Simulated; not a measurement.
# TiRh3: response to strain

Aim: deform TiRh3 (equal xy, yz and zx engineering shear strains of +2 %) and compute stress, forces and field gradients with LAPW, PAW and all-electron datasets made for the crystal.

Computed with an electronic-structure code (DFT LDA, scalar-relativistic, unless a step's input says otherwise).

### 1 The structure to begin with

The structure is cubic, space group Pm-3m (No. 221). Conventional cell: a = 3.822 Å, b = 3.822 Å, c = 3.822 Å, α = 90.00°, β = 90.00°, γ = 90.00°. Ti (site symmetry m-3m) is surrounded by 12 Rh at 2.70 Å. Rh (site symmetry 4/mmm) is surrounded by 4 Ti at 2.70 Å and 8 Rh at 2.70 Å.

Coordinates:

```
Ti Rh
1.0
     3.82200    0.00000    0.00000
     0.00000    3.82200    0.00000
     0.00000    0.00000    3.82200
Ti Rh
1 3
Direct
  0.00000 0.00000 0.00000
  0.00000 0.50000 0.50000
  0.50000 0.00000 0.50000
  0.50000 0.50000 0.00000
```

Atoms are numbered in the order of the input: Ti1, Rh2, Rh3, Rh4.

### 2 The deformed structure

Space group Pm-3m before, R-3m after.

### 3 LAPW, all electrons

input.yaml reads:

```yaml
crystal:
  lattice:
    - [3.822, 0.03822, 0.03822]
    - [0.03822, 3.822, 0.03822]
    - [0.03822, 0.03822, 3.822]
  atoms:
    - { symbol: Ti, position: [0.0, 0.0, 0.0] }
    - { symbol: Rh, position: [0.0, 0.5, 0.5] }
    - { symbol: Rh, position: [0.5, 0.0, 0.5] }
    - { symbol: Rh, position: [0.5, 0.5, 0.0] }
kpoints:
  mp_grid: { grid: [10, 10, 10] }
  band_path:
    path:
      - [0.0, 0.0, 0.0]
      - [0.5, 0.5, 0.5]
      - [0.5193194925, 0.4806805075, 0.5]
      - [0.5, -0.4806805075, 0.4806805075]
      - [0.5, 0.0, 0.0]
      - [0.0, 0.0, 0.0]
      - [0.4903402537, -0.4903402537, 0.0]
      - [0.5096597463, 0.0, 0.4903402537]
      - [0.5, 0.0, 0.5]
    npoints: 5
scf:
  occupations: { method: fermi_dirac, width: 0.03 }
hamiltonian:
  xc: lda
  pseudopotentials: { kind: all_electron, lapw: { basis_error: 0.001 } }
output:
  forces: true
  stress: true
  eigenvalues: true
```

On the command line:

```sh
> dft run input.yaml --threads 1 --pin off --max-ram 4096MiB --backend cpu --events-out ev --progress --plain --runs-dir out
```

What it wrote (excerpt; [...] marks lines left out):

```text
LAPW: plane waves up to 8.566 Å⁻¹, error target 1.0e-3 eV per atom; small_component_spin mean_spin; Ti in spheres of 1.338 Å, 12 of its electrons in bands, Dirac shells []; Rh in spheres of 1.338 Å, 27 of its electrons in bands, Dirac shells []
[...]
Pseudopotentials: kind: all_electron
Pseudopotential: Ti, LAPW, valence charge 12, Koelling and Harmon's equation, gaussian nucleus
Pseudopotential: Rh, LAPW, valence charge 27, Koelling and Harmon's equation, gaussian nucleus
Functional definition: SPW92
[...]
Crystal: 4 atoms, lattice volume = 55.814 Å³
Basis set: ecut = 279.5596172695914 eV, 607 PW (Γ), exchange–correlation at level 2
Bands: 56, of which v1, the nominal top of the filled ones, is band 47 counted from 1 (46 counted from 0)
Symmetry: 12 space group operations
Space group: R-3m (ITA 166), of the structure as read, at distance tolerance 3.8e-5 Å
k-points: 116 of 1000
[...]
SCF iter   1: F=—  HF=-413378.810967 eV  |F-HF|=—  |Δ(HF+E_count)|=         —  Δρ=6.24e-2  dr2=3.65e0  ethr=3.92e-3  ⟨swp⟩=2.0  Hψ=42362  notcnv=0
[...]
the basis was enlarged: its passes take 728.8 KiB over the memory plan, 1 of 1 planned eigensolver slots
[...]
SCF iter  13: F=-413376.182082 eV  HF=-413376.182082 eV  |F-HF|=7.74e-9  |Δ(HF+E_count)|=   2.85e-8  Δρ=1.81e-6  dr2=2.67e-9  ethr=1.54e-10  ⟨swp⟩=2.0  Hψ=19227  notcnv=0
[...]
NSCF: frozen V_eff on 41 k-points
SCF converged after 13 iterations
Free energy (F): -413376.182082 eV
[...]
E sigma→0 (E₀):  -413376.176243 eV
Entropy (-TS):   -0.011678 eV (-2.920 meV/atom)
Fermi energy:    21.947428 eV
[...]
--- Forces (eV/Å), atoms counted from 1 ---
  atom   1  Ti    -0.00000000     0.00000000     0.00000000
  atom   2  Rh     0.00000000     0.00000000     0.00000000
  atom   3  Rh     0.00000000     0.00000000    -0.00000000
  atom   4  Rh    -0.00000000    -0.00000000     0.00000000
[...]
--- Stress (GPa, compression-positive) ---
       -9.917502      -3.476295      -3.476295
       -3.476295      -9.917502      -3.476295
       -3.476295      -3.476295      -9.917502
  P = ⅓ Tr σ = -9.9175 GPa (-99.175 kbar)
--- Band table (eV; the first three rows and the last of 116) ---
[...]
```

Run time: 3 min. Hardware: 1 thread of Arm Neoverse V1, shared host; peak memory 1.1 GiB.

In short: pressure -9.92 GPa; no gap.

### 4 PAW on the default files

input.yaml reads:

```yaml
crystal:
  lattice:
    - [3.822, 0.03822, 0.03822]
    - [0.03822, 3.822, 0.03822]
    - [0.03822, 0.03822, 3.822]
  atoms:
    - { symbol: Ti, position: [0.0, 0.0, 0.0] }
    - { symbol: Rh, position: [0.0, 0.5, 0.5] }
    - { symbol: Rh, position: [0.5, 0.0, 0.5] }
    - { symbol: Rh, position: [0.5, 0.5, 0.0] }
kpoints:
  mp_grid: { grid: [10, 10, 10] }
scf:
  occupations: { method: fermi_dirac, width: 0.03 }
hamiltonian:
  xc: lda
  pseudopotentials: { kind: paw }
output:
  forces: true
  stress: true
  eigenvalues: true
  efg: { contact_densities: true }
```

On the command line:

```sh
> dft run input.yaml --threads 1 --pin off --max-ram 4096MiB --backend cpu --events-out ev --progress --plain --runs-dir out
```

What it wrote (excerpt; [...] marks lines left out):

```text
Rh: output.efg is read without spin–orbit coupling, which moves field gradients at and beside such atoms by some per cent and up to a factor of two; PAW files take it under magnetization.noncollinear and magnetization.spin_orbit
[...]
Pseudopotentials: kind: paw
Pseudopotential: Ti, paw, valence charge 12, recommended cutoff 420 eV (normal)
Pseudopotential: Rh, paw, valence charge 17, recommended cutoff 420 eV (normal)
Functional definition: SPW92
[...]
Crystal: 4 atoms, lattice volume = 55.814 Å³
Basis set: ecut = 420 eV, 1075 PW (Γ)
Bands: 38, of which v1, the nominal top of the filled ones, is band 32 counted from 1 (31 counted from 0)
Symmetry: 12 space group operations
Space group: R-3m (ITA 166), of the structure as read, at distance tolerance 3.8e-5 Å
k-points: 116 of 1000
[...]
--- Stress (GPa, compression-positive) ---
       -9.964986      -3.472239      -3.472239
       -3.472239      -9.964986      -3.472239
       -3.472239      -3.472239      -9.964986
  P = ⅓ Tr σ = -9.9650 GPa (-99.650 kbar)
--- PAW observables at the nuclei: V_zz in 10²¹ V/m², potentials from the cell's mean, atoms counted from 1 ---
  atom   1  Ti V_zz =    +0.537557   η = 0.0000   by run symmetry: allowed
            electrostatic potential = -2539.356753 V   contact ρ = 56425.613339 e/Å³
  atom   2  Rh V_zz =    -3.041509   η = 0.4993   by run symmetry: allowed
            electrostatic potential = -7027.828443 V   contact ρ = 786624.776245 e/Å³
  atom   3  Rh V_zz =    -3.041509   η = 0.4993   by run symmetry: allowed
            electrostatic potential = -7027.828443 V   contact ρ = 786624.776245 e/Å³
  atom   4  Rh V_zz =    -3.041509   η = 0.4993   by run symmetry: allowed
            electrostatic potential = -7027.828443 V   contact ρ = 786624.776245 e/Å³
--- Band table (eV; the first three rows and the last of 116) ---
[...]
```

It took 14 s on 1 thread of Arm Neoverse V1, shared host; peak memory 0.49 GiB.

This run gives: pressure -9.96 GPa; no gap; Vzz Ti1 0.54 (η = 0.00), Rh2 -3.04 (η = 0.50) (10²¹ V/m²).

### 5 Datasets made for this crystal

Changes to input.yaml since step 4:

```diff
@@ -16,3 +16,3 @@
   xc: lda
-  pseudopotentials: { kind: paw }
+  pseudopotentials: { kind: all_electron, datasets: crystal }
 output:
```

On the command line:

```sh
> dft run input.yaml --threads 1 --pin off --max-ram 4096MiB --backend cpu --events-out ev --progress --plain --runs-dir out
```

What it wrote (excerpt; [...] marks lines left out):

```text
[...]
band count auto-derived: 25 (N_el = 31.0; filled up to band 16; 20 by the electrons, moments and atoms)
Rh: output.efg is read without spin–orbit coupling, which moves field gradients at and beside such atoms by some per cent and up to a factor of two; PAW files take it under magnetization.noncollinear and magnetization.spin_orbit
[...]
Pseudopotentials: kind: all_electron
Pseudopotential: Ti, paw, valence charge 12, recommended cutoff 300 eV (normal), Koelling and Harmon's equation, gaussian nucleus
Pseudopotential: Rh, paw, valence charge 17, recommended cutoff 300 eV (normal), Koelling and Harmon's equation, gaussian nucleus
Functional definition: SPW92
[...]
Crystal: 4 atoms, lattice volume = 55.814 Å³
Basis set: ecut = 300 eV, 655 PW (Γ)
Bands: 25, of which v1, the nominal top of the filled ones, is band 16 counted from 1 (15 counted from 0)
[...]
       -3.476232      -9.919689      -3.476232
       -3.476232      -3.476232      -9.919689
  P = ⅓ Tr σ = -9.9197 GPa (-99.197 kbar)
  It holds what live shells' own plane waves past their cutoff add
--- PAW observables at the nuclei: V_zz in 10²¹ V/m², potentials from the cell's mean, atoms counted from 1 ---
  atom   1  Ti V_zz =    +0.558439   η = 0.0000   by run symmetry: allowed
            electrostatic potential = -2536.278564 V   contact ρ = 56472.161174 e/Å³
  atom   2  Rh V_zz =    -3.126528   η = 0.4891   by run symmetry: allowed
            electrostatic potential = -7023.719589 V   contact ρ = 786636.929227 e/Å³
  atom   3  Rh V_zz =    -3.126528   η = 0.4891   by run symmetry: allowed
            electrostatic potential = -7023.719588 V   contact ρ = 786636.929102 e/Å³
  atom   4  Rh V_zz =    -3.126528   η = 0.4891   by run symmetry: allowed
            electrostatic potential = -7023.719588 V   contact ρ = 786636.929101 e/Å³
--- Band table (eV; the first three rows and the last of 116) ---
[... band rows left out ...]
[...]
```

Wall time 53 s (1 thread of Arm Neoverse V1, shared host); peak memory 1 GiB.

This run gives: pressure -9.92 GPa; no gap; Vzz Ti1 0.56 (η = 0.00), Rh2 -3.13 (η = 0.49) (10²¹ V/m²).

### 6 Side by side

Stress (GPa, compression positive):

```tsv
method	xx	yy	zz	yz	xz	xy
LAPW	-9.92	-9.92	-9.92	-3.48	-3.48	-3.48
PAW	-9.96	-9.96	-9.96	-3.47	-3.47	-3.47
crystal datasets	-9.92	-9.92	-9.92	-3.48	-3.48	-3.48
```

| method | pressure (GPa) | Vzz Ti1 (10²¹ V/m²) | Vzz Rh2 (10²¹ V/m²) | SCF cycles, by the record's count |
| --- | --- | --- | --- | --- |
| LAPW | -9.92 | – | – | 13 |
| PAW | -9.96 | 0.54 | -3.04 | 6 |
| crystal datasets | -9.92 | 0.56 | -3.13 | 10 |

### 7 Summary of results

| quantity | value |
| --- | --- |
| pressure | LAPW -9.92, PAW -9.96, crystal datasets -9.92 GPa |
| largest shear or deviatoric stress (LAPW) | 3.48 GPa |

**Reading.** The largest part of the stress beyond the pressure is 3.48 GPa in size; the atoms are carried along and not relaxed. No run of the undeformed cell stands beside it, so pressure and stress hold what the given cell had before the change, as far as its symmetry allows. PAW: stress within 0.05 GPa of LAPW. Crystal datasets: stress within 0.01 GPa of LAPW.
